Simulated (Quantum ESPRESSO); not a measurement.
Crystal: CeC.

```
CELL_PARAMETERS angstrom
0.00000 2.59607 2.59607
2.59607 0.00000 2.59607
2.59607 2.59607 0.00000
ATOMIC_POSITIONS crystal
Ce 0.00000 0.00000 0.00000
C 0.50000 0.50000 0.50000
```

The cell comes from a database or a generator and needn't be the stable form of this composition.

```yaml
Program: Quantum ESPRESSO 7.5
Task: single point
Functional: PBE
Potentials_or_basis: SSSP 1.3 efficiency PBE
Cutoff: 748 eV
Density_cutoff: 5987 eV
k_mesh: 9 × 9 × 9
Occupations: fermi-dirac, width 0.05 eV
Spin: collinear spin, ferromagnetic start
Starting_moments: "[1.0, 0.0] μB"
```

On this cell: pressure 0.2 GPa; net moment 0.00 μB per cell; band gap on the k mesh none (metal or under the smearing width).

The same run follows on a disturbed copy (atoms moved at random, drawn with an rms of 0.05 Å):

```
CELL_PARAMETERS angstrom
0.00000 2.59607 2.59607
2.59607 0.00000 2.59607
2.59607 2.59607 0.00000
ATOMIC_POSITIONS crystal
Ce 0.00853 0.99727 0.00191
C 0.49992 0.50211 0.50278
```

**Question.** What changes?

**Answer.** The energy (extrapolated to zero smearing) moves by +0.0 meV/atom; pressure 0.2 GPa; net moment 0.00 μB per cell; band gap on the k mesh none (metal or under the smearing width).

Caveats: the magnetic or orbital state may not be the lowest; spin-orbit coupling is left out, which moves the levels of the heavy elements; without U or exact exchange the f levels are misplaced, which can close gaps and shift moments and volumes.

Cost: of two timed runs behind this (PBE single point; inputs of 2 atoms), the shorter took 1.8 min of wall time and the longer 16 min, on one thread of Intel Xeon Platinum 8488C (Sapphire Rapids). Launch command: `OMP_NUM_THREADS=1 pw.x -in pw.in > pw.out`. The hosts were shared with other jobs.
